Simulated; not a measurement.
# GaSb: elastic constants, part 2 of 4

Aim: the elastic tensor from the stress of slightly strained cells, and the moduli that follow. Runs: cell and atoms relaxed (PAW); reference run (PAW); cell relaxed at 20 GPa (PAW); at 20 GPa (PAW).

DFT r²SCAN. The steps go on from the part before.

## 3. Reference run, PAW

The COD entry's cell or inner coordinates are ideal or old and differ from later refinements, so a difference from it is no clean test against experiment.

The input, input.yaml:

```yaml
crystal:
  lattice:
    - [0.0, 3.06631316198, 3.06631316198]
    - [3.06631316198, 0.0, 3.06631316198]
    - [3.06631316198, 3.06631316198, 0.0]
  atoms:
    - { symbol: Ga, position: [0.0, 0.0, 0.0] }
    - { symbol: Sb, position: [0.75, 0.75, 0.75] }
kpoints:
  mp_grid: { grid: [8, 8, 8] }
scf:
  occupations: { method: fixed }
hamiltonian:
  xc: r2scan
  pseudopotentials: { kind: paw }
elastic:
  mode: relaxed_ion
  stencil: two_point
  amplitude: 0.008
```

On the command line:

```
dft run input.yaml --threads 1 --pin off --max-ram 2560MiB --backend cpu --events-out ev --progress --plain --runs-dir out
```

The program printed:

```text
Engine: dft
Pseudopotentials: kind: paw
Pseudopotential: Ga, paw, valence charge 13, recommended cutoff 500 eV (meta_gga), Ga.paw
Pseudopotential: Sb, paw, valence charge 15, recommended cutoff 500 eV (meta_gga), Sb.paw
Functional definition: r2SCAN
  parameter k0 = 0.174
  parameter k1 = 0.065
  parameter a1 = 4.9479
  exchange = r2scan_x(k0 = k0, k1 = k1, a1 = a1)
  correlation = r2scan_c
Crystal: 2 atoms, lattice volume = 57.661 Å³
Basis set: ecut = 500 eV, 1459 PW (Γ), exchange–correlation on 128×128×128 points (64 copies of the dense FFT grid, shifted against one another)
Bands: 18, of which v1, the nominal top of the filled ones, is band 14 counted from 1 (13 counted from 0)
Symmetry: 24 space group operations
Space group: F-43m (ITA 216), of the structure as read, at distance tolerance 3.9e-5 Å
k-points: 29 of 512 (time reversal used)
Non-local potential: Ga, projectors of the file, l = 0: 2, l = 1: 2, l = 2: 3, l = 3: 1
Non-local potential: Sb, projectors of the file, l = 0: 2, l = 1: 2, l = 2: 2, l = 3: 2
PAW form: soft (Blöchl's): semilocal exchange-correlation on the pseudo side does not see the compensation charge
PAW frozen core: Ga, regenerated for the run's functional (the file was generated under x = pbe(κ = 0.804, μ = 0.2195149727645171), c = pbe(β = 0.06672455060314922))
PAW frozen core: Sb, regenerated for the run's functional (the file was generated under x = pbe(κ = 0.804, μ = 0.2195149727645171), c = pbe(β = 0.06672455060314922))
PAW one-centre angular grid: Ga, 590 points (default); XC on 160 Gauss nodes
PAW one-centre angular grid: Sb, 590 points (default); XC on 160 Gauss nodes
Initial density: superposition of atomic densities (neutral atoms: chi_scale 0, normalization atom), corrected by the library's trained network
Initial wavefunctions: pseudopotential atomic-orbital guess
Functional: x = r2scan, c = r2scan; τ floored in thin density (d = 2e-4 eV/Å³)
SCF iter   1: F=—  HF=-10289.852930 eV  |F-HF|=—  |Δ(HF+E_count)|=         —  Δρ=7.70e-3  dr2=1.47e-2  dr2_τ=3.15e-3  ethr=1.77e-3  ⟨swp⟩=5.0  Hψ=2285  notcnv=0  defer=47
preconditioner: auto → none  [insulator: Δε(μ)=0.337 eV  Ē_g=15.357 eV  n_scr=14 (ndim 8)  ℏωp=20.7 eV  f_vac=0.096  ε∞_Penn≈2.8]
SCF iter   2: F=—  HF=-10289.860882 eV  |F-HF|=—  |Δ(HF+E_count)|=   7.95e-3  Δρ=2.01e-3  dr2=1.99e-3  dr2_τ=3.83e-5  ethr=5.24e-5  ⟨swp⟩=2.8  Hψ=1106  notcnv=0  defer=54
SCF iter   3: F=—  HF=-10289.860217 eV  |F-HF|=—  |Δ(HF+E_count)|=   6.65e-4  Δρ=1.62e-3  dr2=5.00e-4  dr2_τ=7.17e-6  ethr=7.12e-6  ⟨swp⟩=2.0  Hψ=847  notcnv=0  defer=52
SCF iter   4: F=—  HF=-10289.860441 eV  |F-HF|=—  |Δ(HF+E_count)|=   2.24e-4  Δρ=2.78e-4  dr2=1.59e-5  dr2_τ=5.79e-7  ethr=1.79e-6  ⟨swp⟩=2.1  Hψ=677  notcnv=0  defer=52
SCF iter   5: F=—  HF=-10289.860441 eV  |F-HF|=—  |Δ(HF+E_count)|=   3.96e-7  Δρ=2.94e-5  dr2=6.33e-7  dr2_τ=6.44e-9  ethr=5.69e-8  ⟨swp⟩=2.9  Hψ=904  notcnv=0  defer=14
SCF iter   6: F=—  HF=-10289.860440 eV  |F-HF|=—  |Δ(HF+E_count)|=   1.07e-6  Δρ=6.59e-6  dr2=1.37e-8  dr2_τ=4.77e-10  ethr=2.26e-9  ⟨swp⟩=2.3  Hψ=725  notcnv=0  defer=14
SCF iter   7: F=—  HF=-10289.860440 eV  |F-HF|=—  |Δ(HF+E_count)|=   9.05e-9  Δρ=1.86e-6  dr2=1.09e-9  dr2_τ=3.83e-11  ethr=4.91e-11  ⟨swp⟩=2.0  Hψ=928  notcnv=0  defer=14
SCF iter   8: F=—  HF=-10289.860440 eV  |F-HF|=—  |Δ(HF+E_count)|=   1.90e-9  Δρ=1.44e-7  dr2=2.17e-11  dr2_τ=1.14e-13  ethr=3.91e-12  ⟨swp⟩=2.0  Hψ=783  notcnv=0  defer=14
SCF iter   9: F=—  HF=-10289.860440 eV  |F-HF|=—  |Δ(HF+E_count)|=  7.28e-12  Δρ=2.20e-8  dr2=1.46e-13  dr2_τ=5.67e-15  ethr=7.74e-14 (applied; sched 1.00e-12)  ⟨swp⟩=2.0  Hψ=783  notcnv=0  defer=14
SCF iter  10: F=-10289.860440 eV  HF=-10289.860440 eV  |F-HF|=3.64e-12  |Δ(HF+E_count)|=  7.28e-12  Δρ=3.27e-9  dr2=8.40e-15  dr2_τ=3.22e-17  ethr=1.00e-12  ⟨swp⟩=6.8  Hψ=2605  notcnv=0
SCF 1 converged in 10 iterations: F = -10289.860440 eV  dr2 = 8.40e-15
Initial density: handed on by an earlier stage of this run
Initial wavefunctions: those handed on with the density
iter 1 solved again at ethr=1.00e-12 eV; its pass at ethr=3.10e-3 eV (dr2=1.86e-14 eV) is discarded
SCF iter   1: F=—  HF=-10289.860440 eV  |F-HF|=—  |Δ(HF+E_count)|=         —  Δρ=3.21e-9  dr2=8.14e-15  dr2_τ=3.08e-17  ethr=1.00e-12  ⟨swp⟩=2.7  Hψ=2565  notcnv=0
preconditioner: auto → none  [insulator: Δε(μ)=0.411 eV  Ē_g=15.214 eV  n_scr=14 (ndim 8)  ℏωp=20.7 eV  f_vac=0.090  ε∞_Penn≈2.9]
SCF iter   2: F=-10289.860440 eV  HF=-10289.860440 eV  |F-HF|=3.64e-12  |Δ(HF+E_count)|=  3.64e-12  Δρ=7.45e-10  dr2=2.70e-16  dr2_τ=8.39e-18  ethr=1.00e-12  ⟨swp⟩=4.6  Hψ=1798  notcnv=0
SCF 2 converged in 2 iterations: F = -10289.860440 eV  dr2 = 2.70e-16
Crystal: 2 atoms, lattice volume = 57.199 Å³
Symmetry: 8 space group operations
k-points: 59 of 512 (time reversal used)
iter 1 solved again at ethr=2.81e-7 eV; its pass at ethr=3.10e-3 eV (dr2=7.86e-5 eV) is discarded
SCF iter   1: F=—  HF=-10289.858329 eV  |F-HF|=—  |Δ(HF+E_count)|=         —  Δρ=3.30e-4  dr2=7.26e-5  dr2_τ=4.26e-4  ethr=2.81e-7  ⟨swp⟩=2.0  Hψ=6136  notcnv=0  defer=118
preconditioner: auto → none  [insulator: Δε(μ)=0.432 eV  Ē_g=15.254 eV  n_scr=14 (ndim 8)  ℏωp=20.8 eV  f_vac=0.082  ε∞_Penn≈2.9]
SCF iter   2: F=—  HF=-10289.859486 eV  |F-HF|=—  |Δ(HF+E_count)|=   1.16e-3  Δρ=2.30e-4  dr2=2.41e-5  dr2_τ=2.46e-7  ethr=2.59e-7  ⟨swp⟩=2.1  Hψ=1962  notcnv=0  defer=118
SCF iter   3: F=—  HF=-10289.859497 eV  |F-HF|=—  |Δ(HF+E_count)|=   1.09e-5  Δρ=1.08e-4  dr2=4.35e-6  dr2_τ=6.16e-8  ethr=8.61e-8  ⟨swp⟩=2.0  Hψ=1585  notcnv=0  defer=37
SCF iter   4: F=—  HF=-10289.859506 eV  |F-HF|=—  |Δ(HF+E_count)|=   8.94e-6  Δρ=3.24e-5  dr2=2.86e-7  dr2_τ=8.40e-9  ethr=1.56e-8  ⟨swp⟩=2.0  Hψ=1593  notcnv=0  defer=31
SCF iter   5: F=—  HF=-10289.859504 eV  |F-HF|=—  |Δ(HF+E_count)|=   2.38e-6  Δρ=5.07e-6  dr2=1.06e-8  dr2_τ=2.01e-10  ethr=1.02e-9  ⟨swp⟩=2.0  Hψ=1593  notcnv=0  defer=31
SCF iter   6: F=—  HF=-10289.859504 eV  |F-HF|=—  |Δ(HF+E_count)|=   1.61e-9  Δρ=1.99e-6  dr2=1.88e-9  dr2_τ=1.61e-11  ethr=3.80e-11  ⟨swp⟩=2.0  Hψ=1888  notcnv=0  defer=31
SCF iter   7: F=—  HF=-10289.859504 eV  |F-HF|=—  |Δ(HF+E_count)|=  4.20e-10  Δρ=3.27e-7  dr2=3.80e-11  dr2_τ=8.80e-13  ethr=6.73e-12  ⟨swp⟩=2.2  Hψ=1395  notcnv=0  defer=31
SCF iter   8: F=—  HF=-10289.859504 eV  |F-HF|=—  |Δ(HF+E_count)|=  7.82e-11  Δρ=6.80e-8  dr2=1.62e-12  dr2_τ=2.97e-14  ethr=1.36e-13 (applied; sched 1.00e-12)  ⟨swp⟩=2.3  Hψ=1632  notcnv=0  defer=31
SCF iter   9: F=-10289.859504 eV  HF=-10289.859504 eV  |F-HF|=1.82e-12  |Δ(HF+E_count)|=  1.82e-12  Δρ=1.18e-8  dr2=7.61e-14  dr2_τ=5.84e-16  ethr=1.00e-12  ⟨swp⟩=3.5  Hψ=4398  notcnv=0
SCF 3 converged in 9 iterations: F = -10289.859504 eV  dr2 = 7.61e-14
Crystal: 2 atoms, lattice volume = 58.122 Å³
iter 1 solved again at ethr=2.94e-10 eV; its pass at ethr=3.10e-3 eV (dr2=8.23e-8 eV) is discarded
SCF iter   1: F=—  HF=-10289.859355 eV  |F-HF|=—  |Δ(HF+E_count)|=         —  Δρ=7.36e-5  dr2=7.95e-8  dr2_τ=1.50e-7  ethr=2.94e-10  ⟨swp⟩=3.0  Hψ=5735  notcnv=0  defer=72
preconditioner: auto → none  [insulator: Δε(μ)=0.334 eV  Ē_g=15.179 eV  n_scr=14 (ndim 8)  ℏωp=20.7 eV  f_vac=0.091  ε∞_Penn≈2.9]
SCF iter   2: F=—  HF=-10289.859385 eV  |F-HF|=—  |Δ(HF+E_count)|=   2.98e-5  Δρ=3.69e-5  dr2=2.44e-8  dr2_τ=1.79e-7  ethr=2.84e-10  ⟨swp⟩=2.2  Hψ=1801  notcnv=0  defer=74
SCF iter   3: F=—  HF=-10289.859386 eV  |F-HF|=—  |Δ(HF+E_count)|=   3.43e-7  Δρ=5.05e-6  dr2=4.63e-9  dr2_τ=2.93e-9  ethr=8.72e-11  ⟨swp⟩=2.0  Hψ=1593  notcnv=0  defer=86
SCF iter   4: F=—  HF=-10289.859386 eV  |F-HF|=—  |Δ(HF+E_count)|=   1.33e-7  Δρ=7.84e-7  dr2=2.68e-10  dr2_τ=9.67e-12  ethr=1.65e-11  ⟨swp⟩=2.0  Hψ=1593  notcnv=0  defer=84
SCF iter   5: F=—  HF=-10289.859386 eV  |F-HF|=—  |Δ(HF+E_count)|=   2.30e-9  Δρ=3.82e-7  dr2=4.97e-11  dr2_τ=7.52e-12  ethr=9.56e-13 (applied; sched 1.00e-12)  ⟨swp⟩=2.0  Hψ=1593  notcnv=0  defer=83
SCF iter   6: F=—  HF=-10289.859386 eV  |F-HF|=—  |Δ(HF+E_count)|=   1.63e-9  Δρ=1.10e-7  dr2=4.54e-12  dr2_τ=5.60e-13  ethr=1.77e-13 (applied; sched 1.00e-12)  ⟨swp⟩=2.0  Hψ=1593  notcnv=0  defer=83
SCF iter   7: F=-10289.859386 eV  HF=-10289.859386 eV  |F-HF|=7.28e-12  |Δ(HF+E_count)|=  6.91e-11  Δρ=2.29e-8  dr2=6.96e-14  dr2_τ=4.54e-14  ethr=1.00e-12  ⟨swp⟩=4.0  Hψ=4795  notcnv=0
SCF 4 converged in 7 iterations: F = -10289.859386 eV  dr2 = 6.96e-14
Crystal: 2 atoms, lattice volume = 57.660 Å³
Symmetry: 4 space group operations
k-points: 95 of 512 (time reversal used)
Initial wavefunctions: pseudopotential atomic-orbital guess (no wavefunctions were taken with the density)
iter 1 solved again at ethr=5.89e-5 eV; its pass at ethr=3.10e-3 eV (dr2=1.65e-2 eV) is discarded
SCF iter   1: F=—  HF=-10289.863758 eV  |F-HF|=—  |Δ(HF+E_count)|=         —  Δρ=8.40e-3  dr2=1.65e-2  dr2_τ=2.41e-4  ethr=5.89e-5  ⟨swp⟩=1.1  Hψ=9944  notcnv=0  defer=158
preconditioner: auto → none  [insulator: Δε(μ)=0.366 eV  Ē_g=15.214 eV  n_scr=14 (ndim 8)  ℏωp=20.7 eV  f_vac=0.090  ε∞_Penn≈2.9]
SCF iter   2: F=—  HF=-10289.859697 eV  |F-HF|=—  |Δ(HF+E_count)|=   4.06e-3  Δρ=3.82e-3  dr2=2.37e-3  dr2_τ=1.62e-5  ethr=5.89e-5  ⟨swp⟩=2.2  Hψ=2260  notcnv=0  defer=190
SCF iter   3: F=—  HF=-10289.859732 eV  |F-HF|=—  |Δ(HF+E_count)|=   3.53e-5  Δρ=5.21e-4  dr2=3.61e-5  dr2_τ=3.44e-6  ethr=8.46e-6  ⟨swp⟩=2.2  Hψ=2590  notcnv=0  defer=190
SCF iter   4: F=—  HF=-10289.859763 eV  |F-HF|=—  |Δ(HF+E_count)|=   3.04e-5  Δρ=8.86e-5  dr2=2.19e-6  dr2_τ=2.21e-7  ethr=1.29e-7  ⟨swp⟩=2.0  Hψ=3148  notcnv=0  defer=108
SCF iter   5: F=—  HF=-10289.859765 eV  |F-HF|=—  |Δ(HF+E_count)|=   2.27e-6  Δρ=1.86e-5  dr2=1.36e-7  dr2_τ=1.06e-8  ethr=7.80e-9  ⟨swp⟩=2.0  Hψ=3040  notcnv=0  defer=42
SCF iter   6: F=—  HF=-10289.859765 eV  |F-HF|=—  |Δ(HF+E_count)|=   1.23e-7  Δρ=3.85e-6  dr2=7.04e-9  dr2_τ=1.60e-10  ethr=4.86e-10  ⟨swp⟩=2.0  Hψ=3039  notcnv=0  defer=42
SCF iter   7: F=—  HF=-10289.859765 eV  |F-HF|=—  |Δ(HF+E_count)|=  5.75e-10  Δρ=1.71e-6  dr2=1.21e-9  dr2_τ=2.12e-11  ethr=2.52e-11  ⟨swp⟩=2.0  Hψ=2565  notcnv=0  defer=42
SCF iter   8: F=—  HF=-10289.859765 eV  |F-HF|=—  |Δ(HF+E_count)|=  2.87e-10  Δρ=4.86e-7  dr2=8.76e-11  dr2_τ=1.50e-12  ethr=4.32e-12  ⟨swp⟩=2.0  Hψ=2565  notcnv=0  defer=42
SCF iter   9: F=—  HF=-10289.859765 eV  |F-HF|=—  |Δ(HF+E_count)|=  1.82e-12  Δρ=7.98e-8  dr2=2.24e-12  dr2_τ=3.12e-14  ethr=3.13e-13 (applied; sched 1.00e-12)  ⟨swp⟩=2.9  Hψ=3025  notcnv=0  defer=42
SCF iter  10: F=—  HF=-10289.859765 eV  |F-HF|=—  |Δ(HF+E_count)|=    0.00e0  Δρ=1.81e-8  dr2=2.06e-13  dr2_τ=4.18e-15  ethr=8.00e-15 (applied; sched 1.00e-12)  ⟨swp⟩=2.0  Hψ=3040  notcnv=0  defer=42
SCF iter  11: F=-10289.859765 eV  HF=-10289.859765 eV  |F-HF|=3.64e-12  |Δ(HF+E_count)|=  5.46e-12  Δρ=3.64e-9  dr2=4.77e-15  dr2_τ=1.24e-16  ethr=1.00e-12  ⟨swp⟩=5.0  Hψ=5860  notcnv=0
SCF 5 converged in 11 iterations: F = -10289.859765 eV  dr2 = 4.77e-15
relax step   1: F+E_penalty+E_count = -10289.85976522 eV  Δ(F+E_penalty+E_count) = +0.000e0 eV  max|allowed force component| = 5.392e-2 eV/Å  Δτ_max = 0.0000 Å  (11 SCF iters, accepted)
[... 13 lines left out ...]
relax step   2: F+E_penalty+E_count = -10289.85982229 eV  Δ(F+E_penalty+E_count) = -5.707e-5 eV  max|allowed force component| = 4.448e-2 eV/Å  Δτ_max = 0.0060 Å  (10 SCF iters, accepted)
[... 11 lines left out ...]
relax step   3: F+E_penalty+E_count = -10289.85994391 eV  Δ(F+E_penalty+E_count) = -1.216e-4 eV  max|allowed force component| = 5.045e-6 eV/Å  Δτ_max = 0.0027 Å  (9 SCF iters, accepted)
[... 18 lines left out ...]
relax step   1: F+E_penalty+E_count = -10289.85976522 eV  Δ(F+E_penalty+E_count) = +0.000e0 eV  max|allowed force component| = 5.392e-2 eV/Å  Δτ_max = 0.0000 Å  (11 SCF iters, accepted)
[... 12 lines left out ...]
relax step   2: F+E_penalty+E_count = -10289.85994391 eV  Δ(F+E_penalty+E_count) = -1.787e-4 eV  max|allowed force component| = 1.124e-5 eV/Å  Δτ_max = 0.0033 Å  (9 SCF iters, accepted)
iter 1 solved again at ethr=1.00e-12 eV; its pass at ethr=3.10e-3 eV (dr2=1.10e-13 eV) is discarded
SCF iter   1: F=—  HF=-10289.859944 eV  |F-HF|=—  |Δ(HF+E_count)|=         —  Δρ=8.52e-9  dr2=3.48e-14  dr2_τ=1.41e-15  ethr=1.00e-12  ⟨swp⟩=2.7  Hψ=8583  notcnv=0  defer=37
SCF iter   2: F=-10289.859944 eV  HF=-10289.859944 eV  |F-HF|=1.82e-12  |Δ(HF+E_count)|=  7.28e-12  Δρ=4.15e-9  dr2=6.78e-15  dr2_τ=1.65e-16  ethr=1.00e-12  ⟨swp⟩=4.5  Hψ=5800  notcnv=0
SCF 11 converged in 2 iterations: F = -10289.859944 eV  dr2 = 6.78e-15
SCF converged after 2 iterations
Free energy (F): -10289.860440 eV
Harris-Foulkes:  -10289.860440 eV  (|F-HF|=3.64e-12)
Internal energy: -10289.860440 eV  (E = F + TS)
E sigma→0 (E₀):  -10289.860440 eV
Fermi energy:    7.426966 eV
--- Per-component energies (eV) ---
  E_band       = -281.808569
  E_kinetic    = 321.372938
  E_local      = -3926.546668  (includes V_loc(G=0)·N_el)
  E_nonlocal   = 790.254765
  E_hartree    = 1808.943530
  E_xc         = -189.218641
  E_vxc        = -161.611837  (∫ρ·V_xc dr)
  E_paw        = -6606.548157  (= ΣΔE_a)
  E_vpaw       = -933.225405  (= ΣTr[D̂ρ^β])
  E_aug_tail   = -0.000037  (compensation charges beyond the density's cutoff)
  E_vtau       = 10.060616  (kinetic-family band-sum trace: ∫τ·v_τ [+ j·A + Jᵃ·Aᵃ] dr)
  E_ewald      = -2487.971137
  E_core_change = -0.147033  (= ΣΔE_core)
  E_smearing   = -0.000000  (= −TS)
  E_closure    = 0.000000  (closes the sum)
  Σ components = -10289.860440   (vs F -10289.860440, Δ=0.00e0)
--- Forces (eV/Å), atoms counted from 1 ---
  atom   1  Ga    -0.00000000     0.00000000     0.00000000
  atom   2  Sb     0.00000000    -0.00000000     0.00000000
  max |Σ_I F_I| component: 3.01e-17 eV/Å
--- Stress (GPa, compression-positive) ---
       -0.023406       0.000000      -0.000000
       -0.000000      -0.023406       0.000000
       -0.000000       0.000000      -0.023406
  P = ⅓ Tr σ = -0.0234 GPa (-0.234 kbar)
--- Band table (eV; the first three rows and the last of 29) ---
  k-point 0: bands = ["-22.0555", "-22.0555", "-22.0555", "-22.0310", "-22.0310", "-8.0383", "-8.0383", "-8.0383", "-7.9829", "-7.9829", "-4.4469", "7.4270", "7.4270", "7.4270", "7.8382", "10.4217", "10.4217", "10.4217"]
  k-point 1: bands = ["-22.0553", "-22.0550", "-22.0550", "-22.0309", "-22.0309", "-8.0428", "-8.0363", "-8.0363", "-7.9832", "-7.9832", "-4.2793", "5.4668", "7.1666", "7.1666", "8.7362", "10.7817", "10.7817", "11.1527"]
  k-point 2: bands = ["-22.0550", "-22.0538", "-22.0538", "-22.0306", "-22.0306", "-8.0535", "-8.0317", "-8.0317", "-7.9835", "-7.9835", "-3.8020", "3.3476", "6.7010", "6.7010", "8.5135", "11.3280", "11.3280", "13.0521"]
  k-point 28: bands = ["-22.0547", "-22.0528", "-22.0487", "-22.0315", "-22.0288", "-8.0805", "-8.0182", "-8.0133", "-7.9892", "-7.9836", "-1.8270", "0.5723", "3.9877", "4.2156", "11.4256", "12.0549", "12.2359", "12.5420"]
--- Elastic constants: 2 strain directions × 2 members + reference (group order 24) ---
  dense FFT box of the reference and of every strained cell: 32×32×32
  strains applied: 11, 23; error gains: componentwise 1.00 (the most a stress slope's error grows in a printed constant), spectral 1.73 (1 for all six strains in a standard setting)
  C = ∂σ_k/∂η_j (tension-positive GPa; Voigt order 11 22 33 23 13 12):
        86.734     36.858     36.858      0.000      0.000      0.000
        36.858     86.734     36.858      0.000     -0.000     -0.000
        36.858     36.858     86.734      0.000     -0.000     -0.000
         0.000     -0.000     -0.000     43.488     -0.000     -0.000
        -0.000     -0.000     -0.000      0.000     43.488      0.000
         0.000     -0.000      0.000      0.000      0.000     43.488
  reference stress σ⁰ (GPa):      0.023      0.023      0.023     -0.000      0.000     -0.000
  C* (energy form; C + prestress term) asymmetry max|C*_kj − C*_jk| = 1.421e-14 GPa — a small one proves nothing (zero by symmetry where the batch's group is 432, −43m or m−3m); a large one is finite-difference/SCF noise where every solve meets its electron count
  moduli (Voigt/Reuss/Hill, GPa): K = 53.48/53.48/53.48   G = 36.07/33.52/34.79   E = 85.78   ν = 0.233
  mechanically stable: yes (min eigenvalue of sym C = 43.49 GPa)
  strain η (Voigt 11):  stress-route row diagonal C_11 = 86.73 GPa, energy-path curvature d²(F+E_count+ΔE)/dδ²/Ω₀ = 86.74 GPa
         δ    σ_11 (GPa)             F (eV)   n_scf  n_hpsi   n_pw
    -8.000e-3      -0.6778      -10289.8595038       9   22870   1468   relax 0 steps, max|allowed force component| 5.55e-17 eV/Å
     8.000e-3       0.7099      -10289.8593857       7   19393   1492   relax 0 steps, max|allowed force component| 1.32e-16 eV/Å
  strain η (Voigt 23):  stress-route row diagonal C_44 = 43.49 GPa, energy-path curvature d²(F+E_count+ΔE)/dδ²/Ω₀ = 43.48 GPa
         δ    σ_23 (GPa)             F (eV)   n_scf  n_hpsi   n_pw
    -8.000e-3      -0.3479      -10289.8599439       2   15430   1477   relax 3 steps, max|allowed force component| 5.05e-6 eV/Å
     8.000e-3       0.3479      -10289.8599439       2   15475   1477   relax 2 steps, max|allowed force component| 1.12e-5 eV/Å
```

It took 2.8 min on 1 thread of Arm Neoverse V2, shared host; peak memory 0.61 GiB.

C in GPa (Voigt order xx, yy, zz, yz, xz, xy):

```
86.7 36.9 36.9  0.0  0.0  0.0
36.9 86.7 36.9  0.0  0.0  0.0
36.9 36.9 86.7  0.0  0.0  0.0
 0.0  0.0  0.0 43.5  0.0  0.0
 0.0  0.0  0.0  0.0 43.5  0.0
 0.0  0.0  0.0  0.0  0.0 43.5
```

[end of part 2 of 4]
